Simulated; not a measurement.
**Cl2FH2Si2 radical: single points with varied inputs**

Aim: run Cl2FH2Si2 radical under a spread of inputs, and see what each costs and gives.

Method: the settings change from run to run; program: unnamed code, Gaussian basis.

### Step 1. The molecule

The geometry comes from an earlier relaxation with PBE0-D4 in a triple-zeta def2 set; it is a stationary point, not always the lowest conformer.

7 atoms, charge 0, spin multiplicity 2.

Atoms are counted from 1 here; the program's logs count them from 0.

Bond lengths: F1–Si2 1.589 Å, Si2–Si3 2.312 Å, Si2–Cl4 2.037 Å, Si2–Cl5 2.037 Å, Si3–H6 1.485 Å, Si3–H7 1.485 Å. Angles: F1–Si2–Si3 114.2°, F1–Si2–Cl4 106.7°, F1–Si2–Cl5 106.7°, Si3–Si2–Cl4 109.8°, Si3–Si2–Cl5 109.8°, Cl4–Si2–Cl5 109.6°, Si2–Si3–H6 113.4°, Si2–Si3–H7 113.4°, H6–Si3–H7 112.3°.

### Step 2. wPBEh/cc-pVDZ

Set apart from the defaults: charge -1, multiplicity 1.

The input, in.yaml:

```yaml
crystal:
  periodic: [false, false, false]
  atoms:
    - {symbol: F, position_ang: [-1.731253, -0.809178, 0.671683]}
    - {symbol: Si, position_ang: [-0.811610, 0.040886, -0.306439]}
    - {symbol: Si, position_ang: [1.425662, 0.062525, 0.277765]}
    - {symbol: Cl, position_ang: [-1.032992, -0.765175, -2.163703]}
    - {symbol: Cl, position_ang: [-1.546448, 1.940375, -0.295542]}
    - {symbol: H, position_ang: [1.688966, 0.736012, 1.574924]}
    - {symbol: H, position_ang: [2.068874, -1.273546, 0.195613]}
basis:
  gaussian: {orbitals: cc-pVDZ}
total_charge: -1
hamiltonian: {xc: {name: wPBEh}}
```

The run is started by

```
$ dft run in.yaml --threads 4 --pin off --events-out ev --progress --plain --max-ram 10444MiB
```

Standard output:

```text
Functional definition: wPBEh
  name "wPBEh"
  cite "Heyd, Scuseria & Ernzerhof, J. Chem. Phys. 118, 8207 (2003) doi:10.1063/1.1564060"
  cite "Krukau, Vydrov, Izmaylov & Scuseria, J. Chem. Phys. 125, 224106 (2006) doi:10.1063/1.2404663"
  cite "Heyd & Scuseria, J. Chem. Phys. 120, 7274 (2004) doi:10.1063/1.1668634"
  cite "Ernzerhof & Perdew, J. Chem. Phys. 109, 3313 (1998) doi:10.1063/1.476928"
  cite "Perdew, Burke & Ernzerhof, Phys. Rev. Lett. 77, 3865 (1996) doi:10.1103/PhysRevLett.77.3865"
  parent pbe
  parameter a = 0.25
  parameter omega = 0.11/bohr
  exchange = wpbe_x - a*pbe_x_sr(omega) + a*exact_x_sr(omega)
  correlation = pbe_c
970 factors; integrals over basis functions are off by at most 1.1e-3 eV
93 factors; integrals over basis functions are off by at most 5.4e-7 eV
mean field evaluation 1: about -43536.7211 eV, gradient 2.4e1 eV
mean field evaluation 2: about -43532.6060 eV, gradient 3.9e1 eV
mean field evaluation 4: about -43539.1809 eV, gradient 2.7e0 eV
mean field evaluation 8: about -43539.3601 eV, gradient 2.3e-1 eV
mean field evaluation 16: about -43539.3603 eV, gradient 2.2e-5 eV
mean field -43539.36029224 eV, -1600.0419787016 hartree, gradient 2.2e-5 eV, S^2 0.000000; 0 other end points of the search recorded, 0 dependent functions left out
reference -43539.36032769 eV, -1600.0419800042 hartree; 37, 37 occupied and 59, 59 virtual orbitals, 970 factors
Total energy: -43539.36032769 eV, -1600.0419800042 hartree
```

Wall time 1.7 s (4 threads of Arm Neoverse V1, shared host).

### Step 3. wB97M-V/pcseg-2

Set apart from the defaults: charge +1, multiplicity 1.

Changes to in.yaml since step 2:

```diff
@@ -11,4 +11,4 @@
 basis:
-  gaussian: {orbitals: cc-pVDZ}
-total_charge: -1
-hamiltonian: {xc: {name: wPBEh}}
+  gaussian: {orbitals: pcseg-2}
+total_charge: 1
+hamiltonian: {xc: {name: wB97M-V}}
```

Launched as before.

Standard output, shortened:

```text
Functional definition: wB97M-V
  name "wB97M-V"
  cite "Mardirossian & Head-Gordon, J. Chem. Phys. 144, 214110 (2016) doi:10.1063/1.4952647"
  cite "Becke, J. Chem. Phys. 107, 8554 (1997) doi:10.1063/1.475007"
  cite "Vydrov & Van Voorhis, J. Chem. Phys. 133, 244103 (2010) doi:10.1063/1.3521275"
  # Of w^i u^j: cxij and so on, Table III.
[...]
  gx(w, u) = 1 - cx + cx01*u + cx10*w
  gss(w, u) = css00 + css04*u^4 + css10*w + css20*w^2 + css43*w^4*u^3
  gos(w, u) = cos00 + cos10*w + (cos20 + cos21*u)*w^2 + (cos60 + cos61*u)*w^6
[...]
      + integral(e_c_pw_mod_opposite_spin*gos(b97_w_opposite, b97_u_opposite)) + vv10(b, c)
1315 factors; their error is unknown
223 factors; integrals over basis functions are off by at most 5.0e-5 eV
[...]
mean field -43544.21220305 eV, -1600.2202831350 hartree, gradient 2.7e-5 eV, S^2 0.000000; 0 other end points of the search recorded, 0 dependent functions left out
reference -43544.21226125 eV, -1600.2202852739 hartree; 36, 36 occupied and 158, 158 virtual orbitals, 1315 factors
Total energy: -43544.21226125 eV, -1600.2202852739 hartree
```

It took 8 s on 4 threads of Arm Neoverse V1, shared host.

### Step 4. B3LYP5/6-31G

This run has charge +1, multiplicity 1, the search for lower states set to light.

Changes to in.yaml since step 3:

```diff
@@ -11,4 +11,6 @@
 basis:
-  gaussian: {orbitals: pcseg-2}
+  gaussian: {orbitals: 6-31G}
 total_charge: 1
-hamiltonian: {xc: {name: wB97M-V}}
+hamiltonian: {xc: {name: B3LYP5}}
+scf: {lower_state_search: light}
+output: {forces: true}
```

The command is unchanged.

Standard output, shortened:

```text
Functional definition: B3LYP5
  name "B3LYP5"
  cite "Stephens, Devlin, Chabalowski & Frisch, J. Phys. Chem. 98, 11623 (1994) doi:10.1021/j100096a001"
  cite "Becke, Phys. Rev. A 38, 3098 (1988) doi:10.1103/PhysRevA.38.3098"
  cite "Lee, Yang & Parr, Phys. Rev. B 37, 785 (1988) doi:10.1103/PhysRevB.37.785"
  cite "Vosko, Wilk & Nusair, Can. J. Phys. 58, 1200 (1980) doi:10.1139/p80-159"
[...]
699 factors; integrals over basis functions are off by at most 1.9e-4 eV
[...]
mean field -43531.67610544 eV, -1599.7595900451 hartree, gradient 1.6e-5 eV, S^2 0.000000; 0 other end points of the search recorded, 0 dependent functions left out
[...]
reference -43531.67636457 eV, -1599.7595995681 hartree; 36, 36 occupied and 29, 29 virtual orbitals, 699 factors
Total energy: -43531.67636457 eV, -1599.7595995681 hartree
Atom 0 at    -1.731253    -0.809178     0.671683 Å, force    -1.408495    -2.133994     2.703777 eV/Å
Atom 1 at    -0.811610     0.040886    -0.306439 Å, force     0.802009     1.551663    -2.030994 eV/Å
Atom 2 at     1.425662     0.062525     0.277765 Å, force    -0.149184    -1.236449     1.758444 eV/Å
Atom 3 at    -1.032992    -0.765175    -2.163703 Å, force     0.046685    -1.041624    -1.995695 eV/Å
Atom 4 at    -1.546448     1.940375    -0.295542 Å, force    -0.562717     2.168725     0.221749 eV/Å
Atom 5 at     1.688966     0.736012     1.574924 Å, force     0.581737     0.633050    -0.131615 eV/Å
Atom 6 at     2.068874    -1.273546     0.195613 Å, force     0.689966     0.058629    -0.525665 eV/Å
Dipole moment:     2.047087    -0.004923     0.570133 e Å
```

It took 1.2 s on 4 threads of Arm Neoverse V1, shared host.

Largest force 3.721 eV/Å.

### Step 5. PBE-QIDH/STO-3G

Options: coordinates scaled by 1.25, a point charge of 0.50 e beside it, the search for lower states set to light.

The input, in.yaml:

```yaml
crystal:
  periodic: [false, false, false]
  atoms:
    - {symbol: F, position_ang: [-2.164066, -1.011472, 0.839604]}
    - {symbol: Si, position_ang: [-1.014512, 0.051108, -0.383049]}
    - {symbol: Si, position_ang: [1.782078, 0.078156, 0.347207]}
    - {symbol: Cl, position_ang: [-1.291240, -0.956469, -2.704629]}
    - {symbol: Cl, position_ang: [-1.933061, 2.425469, -0.369428]}
    - {symbol: H, position_ang: [2.111208, 0.920015, 1.968655]}
    - {symbol: H, position_ang: [2.586093, -1.591933, 0.244516]}
basis:
  gaussian: {orbitals: STO-3G, point_charges: [{charge: 0.50, position_ang: [6.844, -0.065, -0.530]}]}
magnetization: {spin_polarized: true, initial_magnetization: 1}
hamiltonian: {xc: {name: PBE-QIDH}}
scf: {lower_state_search: light}
output: {forces: true}
```

Same command.

Standard output, shortened:

```text
Functional definition: PBE-QIDH
  name "PBE-QIDH"
  cite "Brémond, Sancho-García, Pérez-Jiménez & Adamo, J. Chem. Phys. 141, 031101 (2014) doi:10.1063/1.4890314"
  cite "Perdew, Burke & Ernzerhof, Phys. Rev. Lett. 77, 3865 (1996) doi:10.1103/PhysRevLett.77.3865"
[...]
476 factors; integrals over basis functions are off by at most 2.2e-5 eV
[...]
mean field -43018.86052036 eV, -1580.9139648924 hartree, gradient 6.7e-6 eV, S^2 0.943705; 2 other end points of the search recorded, 0 dependent functions left out
21 core orbitals not correlated: weight in the atoms' cores, before any rotation towards them, 1.000 or more for the frozen orbitals, at most 0.000 for the correlated occupied ones
reference -43018.86052778 eV, -1580.9139651649 hartree; 16, 15 occupied and 6, 7 virtual orbitals, 476 factors
second order -4.21041857 eV of doubles, -0.00000000 eV of singles
[...]
Total energy: -43020.26400064 eV, -1580.9655418411 hartree
Atom 0 at    -2.164066    -1.011472     0.839604 Å, force     3.759647     3.709197    -4.342667 eV/Å
Atom 1 at    -1.014512     0.051108    -0.383049 Å, force    -2.690683    -1.550786     1.538887 eV/Å
Atom 2 at     1.782078     0.078156     0.347207 Å, force     0.178889    -1.613476     2.486624 eV/Å
Atom 3 at    -1.291240    -0.956469    -2.704629 Å, force     0.361770     1.696988     3.843211 eV/Å
Atom 4 at    -1.933061     2.425469    -0.369428 Å, force     1.434533    -3.980324    -0.072508 eV/Å
Atom 5 at     2.111208     0.920015     1.968655 Å, force    -0.917618    -2.529738    -4.055681 eV/Å
Atom 6 at     2.586093    -1.591933     0.244516 Å, force    -2.188401     4.274802     0.619462 eV/Å
Dipole moment:     1.114765    -0.289167     0.772643 e Å
```

Run time: 3.2 s. Hardware: 4 threads of Arm Neoverse V1, shared host.

Largest force 6.838 eV/Å, dipole 6.66 D, ⟨S²⟩ 0.944. The spin excess of 0.19 shows a contaminated determinant.

### Step 6. B3LYP/cc-pVTZ-DK

Set apart from the defaults: restricted open-shell orbitals, atoms shaken by 0.03 Å, D4 dispersion.

The input, in.yaml:

```yaml
crystal:
  periodic: [false, false, false]
  atoms:
    - {symbol: F, position_ang: [-1.670060, -0.808935, 0.622221]}
    - {symbol: Si, position_ang: [-0.826712, 0.012941, -0.325248]}
    - {symbol: Si, position_ang: [1.435152, 0.073953, 0.251423]}
    - {symbol: Cl, position_ang: [-1.035506, -0.792101, -2.177229]}
    - {symbol: Cl, position_ang: [-1.578060, 1.947852, -0.278229]}
    - {symbol: H, position_ang: [1.696496, 0.698766, 1.547945]}
    - {symbol: H, position_ang: [2.079136, -1.264772, 0.229716]}
basis:
  gaussian: {orbitals: cc-pVTZ-DK}
magnetization: {spin_polarized: false, initial_magnetization: 1}
hamiltonian: {xc: {name: B3LYP}, dispersion: d4}
output: {forces: true}
```

The command is unchanged.

Standard output, shortened:

```text
Functional definition: B3LYP
  name "B3LYP"
  cite "Stephens, Devlin, Chabalowski & Frisch, J. Phys. Chem. 98, 11623 (1994) doi:10.1021/j100096a001"
  cite "Becke, Phys. Rev. A 38, 3098 (1988) doi:10.1103/PhysRevA.38.3098"
  cite "Lee, Yang & Parr, Phys. Rev. B 37, 785 (1988) doi:10.1103/PhysRevB.37.785"
  cite "Vosko, Wilk & Nusair, Can. J. Phys. 58, 1200 (1980) doi:10.1139/p80-159"
[...]
1416 factors; their error is unknown
[...]
mean field -43670.43902452 eV, -1604.8590332644 hartree, gradient 3.5e-5 eV, S^2 0.750000; 0 other end points of the search recorded, 0 dependent functions left out
[...]
reference -43670.43931319 eV, -1604.8590438729 hartree; 37, 36 occupied and 157, 158 virtual orbitals, 1416 factors
Total energy: -43670.87133542 eV, -1604.8749203969 hartree
Relativity: scalar
Atom 0 at    -1.670060    -0.808935     0.622221 Å, force    -2.255672    -2.126597     2.443817 eV/Å
Atom 1 at    -0.826712     0.012941    -0.325248 Å, force     2.321856     2.442072    -1.789855 eV/Å
Atom 2 at     1.435152     0.073953     0.251423 Å, force     0.028675    -0.212865    -0.290325 eV/Å
Atom 3 at    -1.035506    -0.792101    -2.177229 Å, force    -0.097543    -0.157919    -0.538272 eV/Å
Atom 4 at    -1.578060     1.947852    -0.278229 Å, force     0.042280    -0.181284    -0.074108 eV/Å
Atom 5 at     1.696496     0.698766     1.547945 Å, force     0.001669     0.258299     0.342345 eV/Å
Atom 6 at     2.079136    -1.264772     0.229716 Å, force    -0.041265    -0.021706    -0.093603 eV/Å
Dipole moment:     0.289603    -0.045581     0.075166 e Å
```

Wall time 7 s (4 threads of Arm Neoverse V1, shared host); peak memory 0.96 GiB.

Largest force 3.947 eV/Å, dipole 1.45 D.

[end of part 1 of 2]
